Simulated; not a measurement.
# Rh (fcc): from the first guess to the electronic structure

What volume does Rh (fcc) take, and is it a metal or an insulator at this level? The pressure is brought towards zero step by step, and the electronic structure follows. The run doesn't test whether this is the element's stable form.

Program: an electronic-structure code. Level of theory: DFT PBEsol, scalar-relativistic, plane waves, PAW. These are calculated values, not measurements.

## (1) The structure to begin with

The structure is cubic, space group Fm-3m (No. 225). The conventional cell has a = 3.800 Å, b = 3.800 Å, c = 3.800 Å, α = 90.00°, β = 90.00°, γ = 90.00°. Around Rh (site symmetry m-3m) lie 12 Rh at 2.69 Å.

Coordinates:

```cif
data_structure
_symmetry_space_group_name_H-M 'Fm-3m'
_symmetry_Int_Tables_number 225
_cell_length_a 3.8000
_cell_length_b 3.8000
_cell_length_c 3.8000
_cell_angle_alpha 90.000
_cell_angle_beta 90.000
_cell_angle_gamma 90.000
_cell_volume 54.87
loop_
_atom_site_label
_atom_site_type_symbol
_atom_site_symmetry_multiplicity
_atom_site_Wyckoff_symbol
_atom_site_fract_x
_atom_site_fract_y
_atom_site_fract_z
_atom_site_occupancy
Rh1 Rh 4 a 0.00000 0.00000 0.00000 1
```

## (2) The first run

The input, input.yaml:

```yaml
crystal:
  lattice:
    - [0.0, 1.9, 1.9]
    - [1.9, 0.0, 1.9]
    - [1.9, 1.9, 0.0]
  atoms:
    - { symbol: Rh, position: [0.0, 0.0, 0.0] }
basis:
  ecutwfc: 420
  ecutrho_ratio: 4
kpoints:
  mp_grid: { grid: [18, 18, 18] }
hamiltonian:
  xc: pbesol
scf:
  occupations: { method: gaussian, width: 0.05 }
output:
  forces: true
  stress: true
  eigenvalues: true
```

After this run come: Next volume: 13.302 Å³/atom; Next volume: 13.501 Å³/atom; The electronic structure.

**Question.** What will these runs give? Wanted: space group; conventional cell; volume; pressure; gap; states at the Fermi level.

The runs gave:

| quantity | value |
| --- | --- |
| space group | Fm-3m (No. 225) |
| conventional cell | a = 3.780 Å, b = 3.780 Å, c = 3.780 Å, α = 90.00°, β = 90.00°, γ = 90.00° |
| volume | 13.501 Å³/atom |
| pressure | -0.02 GPa |
| gap | none (metal) |
| states at the Fermi level | 1.2 per eV per cell |

In words: From the first run shown, the volume went from 13.72 to 13.50 Å³/atom (-1.6 %) in 3 runs, where the pressure is zero within 0.02 GPa. There is no gap at this level of theory. A measured lattice constant a of Rh is 3.803 Å (quoted in “Strong-coupling superconductivity of SrIr2 and SrRh2: Phonon engineering of metallic Ir and Rh”, 2021, arxiv:2108.03692); the calculated 3.780 Å misses it by -0.6 %. The calculation is for 0 K without zero-point motion.

**Sources of the measured values.**

From “Strong-coupling superconductivity of SrIr2 and SrRh2: Phonon engineering of metallic Ir and Rh”, 2021, arxiv:2108.03692, for a bulk crystal of Rh: lattice constant a 3.803 Å.

Run times: 4 timed runs behind this (PBEsol single point) took 0.61 to 2.3 s of wall time each, on 4 threads (processor not recorded). The program was a development build.
